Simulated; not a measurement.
K3CO, space group Pm-3m, a charge-density difference against the sublattices

Computed with an electronic-structure code, Python API.

At the Python prompt:
```pycon
>>> import warnings
>>> import dft as az
>>> import numpy as np
>>> VECTORS = np.array([
...     [5.231062, 0.0, 0.0],
...     [0.0, 5.231062, 0.0],
...     [0.0, 0.0, 5.231062],
... ])
>>> SITES = [
...     ("K", (0.0, 0.0, 0.5)),
...     ("K", (0.0, 0.5, 0.0)),
...     ("K", (0.5, 0.0, 0.0)),
...     ("C", (0.5, 0.5, 0.5)),
...     ("O", (0.0, 0.0, 0.0)),
... ]
>>> def build(cell):
...     crystal = az.Crystal(lattice=az.Lattice.of(cell))
...     for symbol, position in SITES:
...         crystal = crystal.atom(symbol, position)
...     return crystal
...
>>> warnings.simplefilter("ignore", az.DeckWarning)
>>> def solve(crystal):
...     return (
...         crystal.calculation()
...         .functional("pbesol")
...         .scf(tolerance=1e-09, lower_state_search="light")
...         .occupations("cold", width=0.01)
...         .eigensolver("auto")
...         .basis(460, grid_basis="typed")
...         .kpoints(5, 5, 5)
...         .density()
...         .run(threads=1)
...     )
...
>>> whole = solve(build(VECTORS))

>>> difference = whole.density().channels[0].density_e_per_ang3.copy()
>>> binding = whole.report["free_energy_ev"]
>>> for element in ["K", "C", "O"]:
...     part = az.Crystal(lattice=az.Lattice.of(VECTORS))
...     for symbol, position in SITES:
...         if symbol == element:
...             part = part.atom(symbol, position)
...     alone = solve(part)
...     difference -= alone.density().channels[0].density_e_per_ang3
...     binding -= alone.report["free_energy_ev"]
...     print(f"{element} sublattice: {alone.report['n_electrons']:g} electrons, {alone.report['n_iterations']} iterations")
...
K sublattice: 27 electrons, 7 iterations
C sublattice: 4 electrons, 7 iterations
O sublattice: 6 electrons, 7 iterations
>>> voxel = abs(np.linalg.det(VECTORS)) / difference.size
>>> print(f"energy of the crystal less its unpolarised sublattices: {binding / len(SITES):.4f} eV/atom")
energy of the crystal less its unpolarised sublattices: -2.5356 eV/atom
>>> print(f"net charge of the difference {difference.sum() * voxel:.5f} e, charge moved {0.5 * np.abs(difference).sum() * voxel:.3f} e")
net charge of the difference 0.00000 e, charge moved 0.855 e
>>> print(f"extremes {difference.min():.4f} and {difference.max():.4f} e/A^3")
extremes -0.0685 and 0.1167 e/A^3
>>> for (symbol, position) in SITES:
...     index = tuple(int(round(p * n)) % n for p, n in zip(position, difference.shape))
...     print(f"  change of the pseudo-density at the grid point nearest {symbol}: {difference[index]:+.4f} e/A^3")
...
  change of the pseudo-density at the grid point nearest K: -0.0151 e/A^3
  change of the pseudo-density at the grid point nearest K: -0.0151 e/A^3
  change of the pseudo-density at the grid point nearest K: -0.0151 e/A^3
  change of the pseudo-density at the grid point nearest C: +0.0483 e/A^3
  change of the pseudo-density at the grid point nearest O: -0.0685 e/A^3
```

Reading the output:
- These settings explore the input space; cutoff and mesh may be short of convergence.
- The cell holds an odd number of electrons and is run without spin, so a magnetic state may lie lower.
- The mesh is modest for a metal, so energies can be off by several to tens of meV an atom and pressures by half a GPa or more; differences at equal mesh fare better.
- Grid values close to the nuclei reflect the PAW or pseudopotential construction, not the all-electron fields.
- This cell is a computed structure, which may not be the phase found in nature.
- Charge moved counts every rearrangement, bonding and polarisation too, and is no transfer between atoms; the bare sublattices are artificial references. Values near the nuclei depend on the potentials.
- Hardware and time: 3 s on 1 thread of Intel(R) Xeon(R) 6975P-C (Granite Rapids), on a shared host, peak memory 0.45 GiB.

(Lines on the test bed's own set-up are left out of the output.)
